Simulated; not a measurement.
# TiO2: interstitial F

What does interstitial F do to the electrons of TiO2 (P4_2/mnm host)? The defect is relaxed in a supercell and its densities are compared with the perfect crystal's.

Computed with an electronic-structure code (DFT PBE, scalar-relativistic, plane waves, PAW, unless a step's input says otherwise).

### 1 The starting structure

It takes space group P4_2/mnm (No. 136, tetragonal). The conventional cell has a = 4.592 Å, b = 4.592 Å, c = 2.957 Å, α = 90.00°, β = 90.00°, γ = 90.00°. Around Ti (site symmetry mmm) lie 6 O at 1.95 to 1.98 Å. O (site symmetry m2m) is surrounded by 3 Ti at 1.95 to 1.98 Å.

As a file:

```cif
data_structure
_symmetry_space_group_name_H-M 'P4_2/mnm'
_symmetry_Int_Tables_number 136
_cell_length_a 4.5922
_cell_length_b 4.5922
_cell_length_c 2.9574
_cell_angle_alpha 90.000
_cell_angle_beta 90.000
_cell_angle_gamma 90.000
_cell_volume 62.37
loop_
_atom_site_label
_atom_site_type_symbol
_atom_site_symmetry_multiplicity
_atom_site_Wyckoff_symbol
_atom_site_fract_x
_atom_site_fract_y
_atom_site_fract_z
_atom_site_occupancy
Ti1 Ti 2 a 0.00000 0.00000 0.00000 1
O1 O 4 f 0.30496 0.30496 0.00000 1
```

The runs take a perfect supercell of 48 atoms; the defect goes to fractional position (0.417, 0.750, 0.583).

### 2 The perfect supercell

Input file input.yaml:

```yaml
crystal:
  lattice:
    - [-4.5922, -4.5922, 2.9574]
    - [-4.5922, 4.5922, 2.9574]
    - [-9.1844, 0.0, -5.9148]
  atoms:
    - { symbol: Ti, position: [0.0, 0.0, 0.0] }
    - { symbol: Ti, position: [0.25, 0.25, 0.75] }
    - { symbol: Ti, position: [0.5, 0.5, 0.0] }
    - { symbol: Ti, position: [0.5, 0.5, 0.5] }
    - { symbol: Ti, position: [0.75, 0.75, 0.25] }
    - { symbol: Ti, position: [0.75, 0.75, 0.75] }
    - { symbol: Ti, position: [0.0, 0.0, 0.5] }
    - { symbol: Ti, position: [0.25, 0.25, 0.25] }
    - { symbol: Ti, position: [0.0, 0.5, 0.0] }
    - { symbol: Ti, position: [0.25, 0.75, 0.75] }
    - { symbol: Ti, position: [0.5, 0.0, 0.5] }
    - { symbol: Ti, position: [0.5, 0.0, 0.0] }
    - { symbol: Ti, position: [0.75, 0.25, 0.75] }
    - { symbol: Ti, position: [0.75, 0.25, 0.25] }
    - { symbol: Ti, position: [0.0, 0.5, 0.5] }
    - { symbol: Ti, position: [0.25, 0.75, 0.25] }
    - { symbol: O, position: [0.77128, 0.07624, 0.92376] }
    - { symbol: O, position: [0.02128, 0.32624, 0.67376] }
    - { symbol: O, position: [0.27128, 0.57624, 0.92376] }
    - { symbol: O, position: [0.27128, 0.57624, 0.42376] }
    - { symbol: O, position: [0.52128, 0.82624, 0.17376] }
    - { symbol: O, position: [0.52128, 0.82624, 0.67376] }
    - { symbol: O, position: [0.77128, 0.07624, 0.42376] }
    - { symbol: O, position: [0.02128, 0.32624, 0.17376] }
    - { symbol: O, position: [0.17376, 0.97872, 0.82624] }
    - { symbol: O, position: [0.42376, 0.22872, 0.57624] }
    - { symbol: O, position: [0.67376, 0.47872, 0.82624] }
    - { symbol: O, position: [0.67376, 0.47872, 0.32624] }
    - { symbol: O, position: [0.92376, 0.72872, 0.07624] }
    - { symbol: O, position: [0.92376, 0.72872, 0.57624] }
    - { symbol: O, position: [0.17376, 0.97872, 0.32624] }
    - { symbol: O, position: [0.42376, 0.22872, 0.07624] }
    - { symbol: O, position: [0.97872, 0.67376, 0.82624] }
    - { symbol: O, position: [0.22872, 0.92376, 0.57624] }
    - { symbol: O, position: [0.47872, 0.17376, 0.32624] }
    - { symbol: O, position: [0.47872, 0.17376, 0.82624] }
    - { symbol: O, position: [0.72872, 0.42376, 0.57624] }
    - { symbol: O, position: [0.72872, 0.42376, 0.07624] }
    - { symbol: O, position: [0.97872, 0.67376, 0.32624] }
    - { symbol: O, position: [0.22872, 0.92376, 0.07624] }
    - { symbol: O, position: [0.07624, 0.27128, 0.92376] }
    - { symbol: O, position: [0.32624, 0.52128, 0.67376] }
    - { symbol: O, position: [0.57624, 0.77128, 0.92376] }
    - { symbol: O, position: [0.57624, 0.77128, 0.42376] }
    - { symbol: O, position: [0.82624, 0.02128, 0.17376] }
    - { symbol: O, position: [0.82624, 0.02128, 0.67376] }
    - { symbol: O, position: [0.07624, 0.27128, 0.42376] }
    - { symbol: O, position: [0.32624, 0.52128, 0.17376] }
basis:
  ecutwfc: 420
  fft_grid_basis: typed
kpoints:
  mp_grid: { grid: [2, 2, 1] }
hamiltonian:
  xc: pbe
  pseudopotentials: { kind: paw }
scf:
  occupations: { method: gaussian, width: 0.05 }
output:
  forces: true
  stress: false
  eigenvalues: true
  bader: false
  write_density: true
  volumetric_format: npy
```

Run with:

```sh
$ dft run input.yaml --threads 4 --pin off --max-ram 10240MiB --backend cpu --events-out ev --progress --plain --runs-dir out
```

Standard output, shortened:

```text
Warning: RAYON_NUM_THREADS=4 ignored (pool sized by the plan → 4); use --threads N
[...]
Pseudopotentials: kind: paw
Pseudopotential: Ti, paw, valence charge 12, recommended cutoff 420 eV (normal), Ti.paw
Pseudopotential: O, paw, valence charge 6, recommended cutoff 420 eV (normal), O.paw
Functional definition: PBE
[...]
Crystal: 48 atoms, lattice volume = 498.932 Å³
Basis set: ecut = 420 eV, 9765 PW (Γ), exchange–correlation on 96×96×150 points (8 copies of the dense FFT grid, shifted against one another)
Bands: 240, of which v1, the nominal top of the filled ones, is band 192 counted from 1 (191 counted from 0)
Symmetry: 32 space group operations
Space group: P42/mnm (ITA 136), of the structure as read, at distance tolerance 7.9e-5 Å
[...]
SCF iter   7: F=-58218.041797 eV  HF=-58218.041797 eV  |F-HF|=6.89e-8  |Δ(HF+E_count)|=   8.25e-7  Δρ=3.67e-6  dr2=6.62e-8  ethr=2.60e-11  ⟨swp⟩=5.0  Hψ=2741  notcnv=0
[...]
SCF converged after 7 iterations
Free energy (F): -58218.041797 eV
[...]
E sigma→0 (E₀):  -58218.041797 eV
Fermi energy:    10.097296 eV
[...]
--- Forces (eV/Å), atoms counted from 1 ---
  atom   1  Ti     0.00000000     0.00000000    -0.00000000
  atom   2  Ti    -0.00000000     0.00000000    -0.00000000
  atom   3  Ti     0.00000000    -0.00000000     0.00000000
  atom   4  Ti     0.00000000     0.00000000    -0.00000000
  atom   5  Ti     0.00000000     0.00000000     0.00000000
  atom   6  Ti     0.00000000     0.00000000     0.00000000
  atom   7  Ti     0.00000000    -0.00000000    -0.00000000
  atom   8  Ti    -0.00000000    -0.00000000    -0.00000000
[...]
--- Band table (eV) ---
[...]
```

Run time: 10 s. Hardware: 4 threads of AMD EPYC 7R43 (Zen 3), shared host; peak memory 1.9 GiB.

### 3 Relaxing the defect cell

Atoms within 3.2 Å of the site are nudged at random by about 0.03 Å, and the nearest get small starting moments, so that symmetry and spin can break.

input.yaml, as its differences from that of step 2:

```diff
@@ -9,3 +9,3 @@
     - { symbol: Ti, position: [0.5, 0.5, 0.0] }
-    - { symbol: Ti, position: [0.5, 0.5, 0.5] }
+    - { symbol: Ti, position: [0.5027009338, 0.4943720621, 0.5015148645] }
     - { symbol: Ti, position: [0.75, 0.75, 0.25] }
@@ -15,4 +15,4 @@
     - { symbol: Ti, position: [0.0, 0.5, 0.0] }
-    - { symbol: Ti, position: [0.25, 0.75, 0.75] }
-    - { symbol: Ti, position: [0.5, 0.0, 0.5] }
+    - { symbol: Ti, position: [0.2509978036, 0.7498405758, 0.7471485741] }
+    - { symbol: Ti, position: [0.4946529691, -0.0009369532, 0.5038680707] }
     - { symbol: Ti, position: [0.5, 0.0, 0.0] }
@@ -25,5 +25,5 @@
     - { symbol: O, position: [0.27128, 0.57624, 0.92376] }
-    - { symbol: O, position: [0.27128, 0.57624, 0.42376] }
+    - { symbol: O, position: [0.2741658474, 0.5766846316, 0.4175638703] }
     - { symbol: O, position: [0.52128, 0.82624, 0.17376] }
-    - { symbol: O, position: [0.52128, 0.82624, 0.67376] }
+    - { symbol: O, position: [0.5171639439, 0.8335350444, 0.6756473713], spin: 0.5 }
     - { symbol: O, position: [0.77128, 0.07624, 0.42376] }
@@ -39,6 +39,6 @@
     - { symbol: O, position: [0.97872, 0.67376, 0.82624] }
-    - { symbol: O, position: [0.22872, 0.92376, 0.57624] }
+    - { symbol: O, position: [0.2266580762, 0.9252503677, 0.5713366338], spin: 0.5 }
     - { symbol: O, position: [0.47872, 0.17376, 0.32624] }
     - { symbol: O, position: [0.47872, 0.17376, 0.82624] }
-    - { symbol: O, position: [0.72872, 0.42376, 0.57624] }
+    - { symbol: O, position: [0.7279545184, 0.4290738465, 0.5741971465] }
     - { symbol: O, position: [0.72872, 0.42376, 0.07624] }
@@ -47,5 +47,5 @@
     - { symbol: O, position: [0.07624, 0.27128, 0.92376] }
-    - { symbol: O, position: [0.32624, 0.52128, 0.67376] }
+    - { symbol: O, position: [0.3228905881, 0.5277422894, 0.6745105122], spin: 0.5 }
     - { symbol: O, position: [0.57624, 0.77128, 0.92376] }
-    - { symbol: O, position: [0.57624, 0.77128, 0.42376] }
+    - { symbol: O, position: [0.5747329386, 0.7749300084, 0.4256029463], spin: 0.5 }
     - { symbol: O, position: [0.82624, 0.02128, 0.17376] }
@@ -54,2 +54,5 @@
     - { symbol: O, position: [0.32624, 0.52128, 0.17376] }
+    - { symbol: F, position: [0.4114486377, 0.7498994731, 0.5864002357], spin: 0.5 }
+magnetization:
+  spin_polarized: true
 basis:
@@ -67,5 +70,10 @@
   stress: false
-  eigenvalues: true
+  eigenvalues: false
   bader: false
-  write_density: true
+  write_density: false
   volumetric_format: npy
+  populations: true
+relax:
+  adjacent_minimum: "off"
+  max_steps: 30
+  f_tol: 0.05
```

Run with:

```sh
$ dft run input.yaml --threads 4 --pin off --max-ram 10240MiB --backend cpu --events-out ev --progress --plain --runs-dir out
```

Standard output:

```text
settings of this run that can trade accuracy for cost: output.eigenvalues: false. Do not mix this run's numbers with those of runs without the same settings; the input reference describes each key
Warning: RAYON_NUM_THREADS=4 ignored (pool sized by the plan → 4); use --threads N
Engine: dft, x86_64-unknown-linux-gnu
[... 3 set-up lines as earlier in the session ...]
Pseudopotential: F, paw, valence charge 7, recommended cutoff 420 eV (normal), F.paw
[... 1 set-up line as earlier in the session ...]
  parameter kappa = 0.804
  parameter beta = 0.06672455060314922
  exchange = pbe_x(kappa = kappa, mu = beta*pi^2/3)
  correlation = pbe_c(beta = beta)
Crystal: 49 atoms, lattice volume = 498.932 Å³
Basis set: ecut = 420 eV, 9765 PW (Γ), exchange–correlation on 96×96×150 points (8 copies of the dense FFT grid, shifted against one another)
Bands: 246, of which v1, the nominal top of the filled ones, is band 196 counted from 1 (195 counted from 0)
Symmetry: 1 space group operations
Space group: P1 (ITA 1), of the structure as read, at distance tolerance 7.9e-5 Å
Magnetic group: BNS 1.1 (UNI 1), of the structure as read, at distance tolerance 7.9e-5 Å
k-points: 4
Non-local potential: Ti, projectors of the file, l = 0: 3, l = 1: 2, l = 2: 3, l = 3: 1
Non-local potential: O, projectors of the file, l = 0: 2, l = 1: 2, l = 2: 1
Non-local potential: F, projectors of the file, l = 0: 2, l = 1: 2, l = 2: 1
PAW form: soft (Blöchl's): semilocal exchange-correlation on the pseudo side does not see the compensation charge
PAW one-centre angular grid: Ti, 590 points (default); XC on 64 Gauss nodes
PAW one-centre angular grid: O, 110 points (default); XC on 64 Gauss nodes
PAW one-centre angular grid: F, 110 points (default); XC on 64 Gauss nodes
Initial density: superposition of atomic densities (chi_scale 0.1, normalization cell, long waves kept (reshape's long-wave potential 0.55 eV rms))
Starting moments: Σ|m| = 2.5 μB on 5 of 49 sites
Initial wavefunctions: pseudopotential atomic-orbital guess
Functional: x = pbe(κ = 0.804, μ = 0.2195149727645171), c = pbe(β = 0.06672455060314922)
SCF iter   1: F=—  HF=-59015.949851 eV  |F-HF|=—  |Δ(HF+E_count)|=         —  Δρ=8.03e-2 (↑8.03e-2 ↓6.82e-2)  dr2=2.36e2  dr2_m=4.58e-1  M=0.670 μB ∫|m|=1.380 μB  β_m=0.30  ethr=3.10e-3  ⟨swp⟩=5.1  Hψ=7118  notcnv=0  defer=38
Mixer restart at iter 1: flushing history
preconditioner: auto → Kerker (q_TF=auto, 2.620 Å⁻¹)  [metal: Δε(μ)=0.013 eV  Ē_g=9.815 eV  σ=0.050 eV  W_gap=0.15  n_scr=140 (ndim 8)  ℏωp=27.0 eV  f_vac=0.000  D(μ)=27.55/eV (n_scr^D=274)]
spin=Collinear: Kerker preconditioning applied to the charge; magnetization (m = ρ↑ − ρ↓) channel mixes plain (no charge-response kernel on spin).
SCF iter   2: F=—  HF=-59012.261964 eV  |F-HF|=—  |Δ(HF+E_count)|=    3.69e0  Δρ=3.14e-2 (↑3.14e-2 ↓2.91e-2)  dr2=6.15e1  dr2_m=1.80e-1  M=1.167 μB ∫|m|=1.489 μB  β_m=0.37  ethr=3.10e-3  ⟨swp⟩=3.6  Hψ=4239  notcnv=0  defer=329
SCF iter   3: F=—  HF=-59008.795679 eV  |F-HF|=—  |Δ(HF+E_count)|=    3.47e0  Δρ=2.09e-2 (↑2.03e-2 ↓2.09e-2)  dr2=1.18e1  dr2_m=2.71e-1  M=0.999 μB ∫|m|=1.338 μB  β_m=0.49  ethr=3.10e-3  ⟨swp⟩=3.0  Hψ=3158  notcnv=0  defer=331
SCF iter   4: F=—  HF=-59012.800152 eV  |F-HF|=—  |Δ(HF+E_count)|=    4.00e0  Δρ=1.12e-2 (↑1.12e-2 ↓1.11e-2)  dr2=3.76e0  dr2_m=5.81e-2  M=1.000 μB ∫|m|=1.206 μB  β_m=0.56  ethr=3.02e-3  ⟨swp⟩=2.0  Hψ=3376  notcnv=0  defer=344
SCF iter   5: F=—  HF=-59013.843389 eV  |F-HF|=—  |Δ(HF+E_count)|=    1.04e0  Δρ=5.34e-3 (↑5.22e-3 ↓5.34e-3)  dr2=9.11e-1  dr2_m=1.20e-2  M=1.000 μB ∫|m|=1.127 μB  β_m=0.58  ethr=9.60e-4  ⟨swp⟩=2.8  Hψ=3348  notcnv=0  defer=347
SCF iter   6: F=—  HF=-59013.862689 eV  |F-HF|=—  |Δ(HF+E_count)|=   1.93e-2  Δρ=3.40e-3 (↑3.18e-3 ↓3.40e-3)  dr2=4.81e-1  dr2_m=9.44e-3  M=1.000 μB ∫|m|=1.115 μB  β_m=0.74  ethr=2.33e-4  ⟨swp⟩=2.1  Hψ=2850  notcnv=0  defer=347
[... 121 lines left out ...]
    - { symbol: O, position: [0.280510287847223, 0.5605562912273501, 0.42213814524067905] }
    - { symbol: O, position: [0.5282474537881564, 0.8219853092383562, 0.17449953001636198] }
    - { symbol: O, position: [0.5299884797060214, 0.8142777721486739, 0.6714138254558836] }
    - { symbol: O, position: [0.7689949007618279, 0.07808309702665385, 0.42499536118639347] }
    - { symbol: O, position: [0.02315402072164273, 0.32282236288833416, 0.17218478376405402] }
    - { symbol: O, position: [0.19069324673840776, 0.9504251811943718, 0.8511957107592201] }
    - { symbol: O, position: [0.465950456155817, 0.24255689405214284, 0.5665346002177611] }
    - { symbol: O, position: [0.6756868212574492, 0.47545464593341324, 0.8271761897977763] }
    - { symbol: O, position: [0.6780786773359914, 0.4756379394368395, 0.32555845407109285] }
    - { symbol: O, position: [0.9297943864051232, 0.7257657796583115, 0.07504602649612896] }
    - { symbol: O, position: [0.9269609376303468, 0.7303812157950188, 0.5737146530296875] }
    - { symbol: O, position: [0.17484353718665496, 0.975604064799498, 0.3285666760445844] }
    - { symbol: O, position: [0.42730607325586556, 0.2258742374292819, 0.07573743976018393] }
    - { symbol: O, position: [0.984674431728644, 0.6733295368505698, 0.8216945948887594] }
    - { symbol: O, position: [0.22200104218776895, 1.0325690358936643, 0.6258772710912892] }
    - { symbol: O, position: [0.47514515863505263, 0.17076646611914556, 0.3284638182209974] }
    - { symbol: O, position: [0.48357204717835334, 0.1634804724571879, 0.8255690446232709] }
    - { symbol: O, position: [0.7327845012199264, 0.430418405885515, 0.5774574374556378] }
    - { symbol: O, position: [0.7307192117114769, 0.4231724291010103, 0.07368843664903774] }
    - { symbol: O, position: [0.9892401832601727, 0.6685760294707248, 0.32427939157825875] }
    - { symbol: O, position: [0.2313468921834081, 0.9239544267045482, 0.0831446854394749] }
    - { symbol: O, position: [0.0801267858182576, 0.26730617963598075, 0.9208254381252943] }
    - { symbol: O, position: [0.33158153361155407, 0.4899182640372638, 0.6918519522978255] }
    - { symbol: O, position: [0.580418759813306, 0.7691604647163474, 0.9236146299368906] }
    - { symbol: O, position: [0.6097762115539049, 0.777039203248953, 0.4187801273637076] }
    - { symbol: O, position: [0.8283732687432463, 0.020856765489172785, 0.17757755438330938] }
    - { symbol: O, position: [0.8276159254647915, 0.020582404877899474, 0.6734862476651535] }
    - { symbol: O, position: [0.07442113670426051, 0.27078871508970503, 0.42250403778257106] }
    - { symbol: O, position: [0.32922100829353906, 0.5184339528433214, 0.17280954729239417] }
    - { symbol: F, position: [0.28412683402761874, 0.790922546527799, 0.5421678535258878] }
--- Löwdin populations: 49 sites ---
  site symbol       q [e]    m [muB]
     0     Ti     10.6606    -0.0000
     1     Ti     10.6573    -0.0000
     2     Ti     10.6400    -0.0000
     3     Ti     10.6596    -0.0000
     4     Ti     10.6585    -0.0000
     5     Ti     10.6365    -0.0000
     6     Ti     10.6591    -0.0000
     7     Ti     10.6367    -0.0000
     8     Ti     10.6345    -0.0000
     9     Ti     10.6486    -0.0000
    10     Ti     10.6473    -0.0000
    11     Ti     10.6367    -0.0000
    12     Ti     10.6310    -0.0000
    13     Ti     10.6297     0.0000
    14     Ti     10.6401    -0.0000
    15     Ti     10.6440    -0.0000
    16      O      6.6450    -0.0000
    17      O      6.6263     0.0000
    18      O      6.6034     0.0000
    19      O      6.6390     0.0000
    20      O      6.6486    -0.0000
    21      O      6.6496     0.0000
    22      O      6.5641    -0.0000
    23      O      6.6364    -0.0000
    24      O      6.5949     0.0000
    25      O      6.5707     0.0000
    26      O      6.6311     0.0000
    27      O      6.6289    -0.0000
    28      O      6.6416    -0.0000
    29      O      6.6385     0.0000
    30      O      6.6481     0.0000
    31      O      6.6438     0.0000
    32      O      6.6281     0.0000
    33      O      6.5757     0.0000
    34      O      6.6259     0.0000
    35      O      6.6140     0.0000
    36      O      6.6212     0.0000
    37      O      6.6316    -0.0000
    38      O      6.6238    -0.0000
    39      O      6.6236     0.0000
    40      O      6.6226     0.0000
    41      O      6.5893     0.0000
    42      O      6.6378     0.0000
    43      O      6.6188     0.0000
    44      O      6.6473    -0.0000
    45      O      6.6426     0.0000
    46      O      6.6399     0.0000
    47      O      6.6404     0.0000
    48      F      7.4149     0.0000
  spilling = 0.003255 (of n_electrons = 391.000000)
settings of this run that can trade accuracy for cost: output.eigenvalues: false. Do not mix this run's numbers with those of runs without the same settings; the input reference describes each key
```

It took 14 min on 4 threads of AMD EPYC 7R43 (Zen 3), shared host; peak memory 2.8 GiB.

| step | energy from step 1 (eV) | largest force component (eV/Å) |
| --- | --- | --- |
| 1 | 0.000 | 9.085 |
| 2 | -4.701 | 3.891 |
| 3 | -6.372 | 1.417 |
| 4 | -6.895 | 0.798 |
| 5 | -7.232 | 0.496 |
| 6 | -7.407 | 0.534 |
| 7 | -7.587 | 0.402 |
| 8 | -7.820 | 0.310 |
| 9 | -7.904 | 0.430 |
| 10 | -8.022 | 0.407 |
| 11 | -8.076 | 0.369 |
| 12 | -8.168 | 0.392 |
| 13 | -8.199 | 0.223 |
| 14 | -8.217 | 0.444 |
| 15 | -8.266 | 0.149 |
| 16 | -8.277 | 0.110 |
| 17 | -8.278 | 0.130 |
| 18 | -8.281 | 0.025 |
| 19 | -8.281 | 0.025 |

(Continued in part 2 of 3.)
